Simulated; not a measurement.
# HfW2 (Fd-3m): convergence test of the plane-wave cutoff from a Python script

How high a cutoff does HfW2 (Fd-3m) need? The task is a convergence test of the plane-wave cutoff, for HfW2 (Fd-3m).

Computed with the Python package of the program. Level of theory: DFT r2SCAN+D3(BJ), plane waves, PAW.

## (1) The system

It takes space group Fd-3m (No. 227, cubic). Conventional cell: a = 7.591 Å, b = 7.591 Å, c = 7.591 Å, α = 90.00°, β = 90.00°, γ = 90.00°. Hf (site symmetry -43m) is surrounded by 12 W at 3.15 Å and 4 Hf at 3.29 Å. Around W (site symmetry -3m) lie 6 W at 2.68 Å.

No structure file is read: the coordinates are typed or built in the script.

## (2) The script

Input file hfw2.py:

```python
"""Cutoff test for HfW2."""

import dft as az
import matplotlib.pyplot as plt


def main() -> None:
    cell = (
        az.Lattice.from_parameters(5.367648, 5.367648, 5.367648, alpha=60.0, beta=60.0, gamma=60.0)
        .atom("Hf", (0.0, 0.0, 0.0))
        .atom("Hf", (0.25, 0.25, 0.25))
        .atom("W", (0.625, 0.625, 0.625))
        .atom("W", (0.125, 0.625, 0.625))
        .atom("W", (0.625, 0.625, 0.125))
        .atom("W", (0.625, 0.125, 0.625))
    )

    base = (
        cell.calculation()
        .kpoints(5, center="gamma")
        .scf(tolerance=1e-05, self_checks="high")
        .functional("r2scan", dispersion="d3bj")
        .occupations("cold", width=0.15)
        .forces()
        .stress()
    )

    rows = []
    for value in [250, 300, 350, 400, 450, 500]:
        report = base.basis(value).run(threads=1).report
        rows.append((value, report["free_energy_ev"] / len(report["lattice"]["sites"]), report["n_iterations"], sum(report["stress_gpa"][i][i] for i in range(3)) / 3, max(abs(f) for row in report["forces_ev_ang"] for f in row), report["n_pw"]))

    print(" cutoff (eV)   F/atom (eV)    iterations       P (GPa)  max component (eV/A)   plane waves")
    for row in rows:
        print(f"{str(row[0]):>12s}  {row[1]:12.5f}  {row[2]:12d}  {row[3]:12.3f}  {row[4]:20.4f}  {row[5]:12d}")

    # the last row is the reference
    for row in rows[:-1]:
        shift = 1000 * (row[1] - rows[-1][1])
        print(f"{row[0]}: {shift:+.2f} meV/atom" + ("  (within 2 meV)" if abs(shift) < 2 else ""))
    plt.figure(figsize=(4.5, 3))
    plt.plot([str(row[0]) for row in rows], [1000 * (row[1] - rows[-1][1]) for row in rows], "o-")
    plt.xlabel("cutoff (eV)")
    plt.ylabel("F - F(last) (meV/atom)")
    plt.tight_layout()
    plt.savefig("ecut.png", dpi=100)


if __name__ == "__main__":
    main()
```

## (3) The input behind the calls

The engine receives this input (first run):

```yaml
crystal:
  lattice:
    a: 5.367648
    b: 5.367648
    c: 5.367648
    alpha: 60.0
    beta: 60.0
    gamma: 60.0
  atoms:
    - { symbol: Hf, position: [0.0, 0.0, 0.0] }
    - { symbol: Hf, position: [0.25, 0.25, 0.25] }
    - { symbol: W, position: [0.625, 0.625, 0.625] }
    - { symbol: W, position: [0.125, 0.625, 0.625] }
    - { symbol: W, position: [0.625, 0.625, 0.125] }
    - { symbol: W, position: [0.625, 0.125, 0.625] }
basis:
  ecutwfc: 250.0
kpoints:
  mp_grid:
    grid: [5, 5, 5]
    shift: [0.0, 0.0, 0.0]
hamiltonian:
  xc: r2scan
  dispersion: d3bj
scf:
  self_checks: high
  convergence:
    dr2_threshold: 1.0e-05
  occupations:
    method: cold
    width: 0.15
output:
  forces: true
  stress: true
```

## (4) Running it

On the command line:

```sh
$ python hfw2.py
```

The log of the run:

```text
DeckWarning: basis.ecutwfc = 250 eV is below the records' recommended 500 eV, and the density's cutoff is lower with it unless basis.ecutrho_ratio is high enough to keep the records' density cutoff: compare with a run at a higher cutoff
DeckWarning: the engine holds no damping parameters fitted to this dispersion correction and functional, so the run takes those fitted to r2scan beside the three-body term, which d3bj leaves out (hamiltonian.dispersion, under Limitations)
DeckWarning: scf.convergence.dr2_threshold = 1e-5 eV is looser than this run's default, which is 1e-7 eV or tighter. The error in the forces grows as the threshold's square root, so leave the key out unless less accurate forces are enough
DeckWarning: output.stress: scf.convergence.dr2_threshold = 1e-5 eV is looser than the 6e-10 eV advised for a printed stress (1e-10 eV for each atom of the cell: 6). What an SCF threshold leaves in a stress goes as its square root, and in the free energy as [...]
DeckWarning: basis.ecutwfc = 300 eV is below the records' recommended 500 eV, and the density's cutoff is lower with it unless basis.ecutrho_ratio is high enough to keep the records' density cutoff: compare with a run at a higher cutoff
DeckWarning: basis.ecutwfc = 350 eV is below the records' recommended 500 eV, and the density's cutoff is lower with it unless basis.ecutrho_ratio is high enough to keep the records' density cutoff: compare with a run at a higher cutoff
DeckWarning: basis.ecutwfc = 400 eV is below the records' recommended 500 eV, and the density's cutoff is lower with it unless basis.ecutrho_ratio is high enough to keep the records' density cutoff: compare with a run at a higher cutoff
DeckWarning: basis.ecutwfc = 450 eV is below the records' recommended 500 eV, and the density's cutoff is lower with it unless basis.ecutrho_ratio is high enough to keep the records' density cutoff: compare with a run at a higher cutoff
 cutoff (eV)   F/atom (eV)    iterations       P (GPa)  max component (eV/A)   plane waves
         250  -12175.61599             6        -3.045                0.0000           941
         300  -12176.25452             6        -2.570                0.0000          1243
         350  -12176.31765             6        -2.611                0.0000          1639
         400  -12176.32170             6        -2.653                0.0000          1989
         450  -12176.32355             6        -2.658                0.0000          2421
         500  -12176.32486             6        -2.651                0.0000          2733
250: +708.87 meV/atom
300: +70.33 meV/atom
350: +7.21 meV/atom
400: +3.16 meV/atom
450: +1.31 meV/atom  (within 2 meV)
```

(Warnings from the package without file and line, shortened.)

It took 24 s on 1 thread of Intel Xeon 6975P-C (Granite Rapids), shared host; peak memory 0.84 GiB.

## (5) Inputs of later runs

The engine's inputs for some of the other runs:

Run 3, against run 1:

```diff
@@ -17 +17 @@
-  ecutwfc: 250.0
+  ecutwfc: 350.0
```

Run 4, against run 1:

```diff
@@ -17 +17 @@
-  ecutwfc: 250.0
+  ecutwfc: 400.0
```

Run 5, against run 1:

```diff
@@ -17 +17 @@
-  ecutwfc: 250.0
+  ecutwfc: 450.0
```

## (6) The runs side by side

The 6 runs, in the order started:

| run | cutoff (eV) | energy from run 6 (meV/atom) | pressure (GPa) | SCF cycles | CPU time (s) |
| --- | --- | --- | --- | --- | --- |
| 1 | 250 | 708.87 | -3.04 | 6 | 2.3 |
| 2 | 300 | 70.33 | -2.57 | 6 | 2.9 |
| 3 | 350 | 7.21 | -2.61 | 6 | 3.7 |
| 4 | 400 | 3.16 | -2.65 | 6 | 3.9 |
| 5 | 450 | 1.31 | -2.66 | 6 | 4.3 |
| 6 | 500 | 0.00 | -2.65 | 6 | 4.7 |

Energies are free energies F = E - TS of the smeared occupations. 

## (7) What came out

```
                              quantity           value
                         runs compared               6
       last run but one, from the last  +1.31 meV/atom
within 5 meV/atom of the last run from             400
```

Runs 1, 2, 3, 4, 5: each has a cutoff under the recommended one, so what rests on them isn't a property of the system. From 450 eV on it stays within 2 meV an atom of the value at 500 eV; the first row (250 eV) is off by 708.9 meV and the last but one by 1.31 meV. The energy falls steadily, as expected when plane waves are added. The pressure moves from -3.04 to -2.65 GPa (the program's stress holds a Pulay correction, so it settles early). The last run costs about 2.1 times the first. Notes:
- The mesh is modest for a metal, so energies can be off by several to tens of meV an atom and pressures by half a GPa or more; differences at equal mesh fare better.
- Forces vanish by symmetry here and test nothing.
- Pressure is positive in compression.
- Spin-orbit coupling, which matters for elements this heavy, is left out.
- Shifts are counted from the last row, which is itself no proven limit.
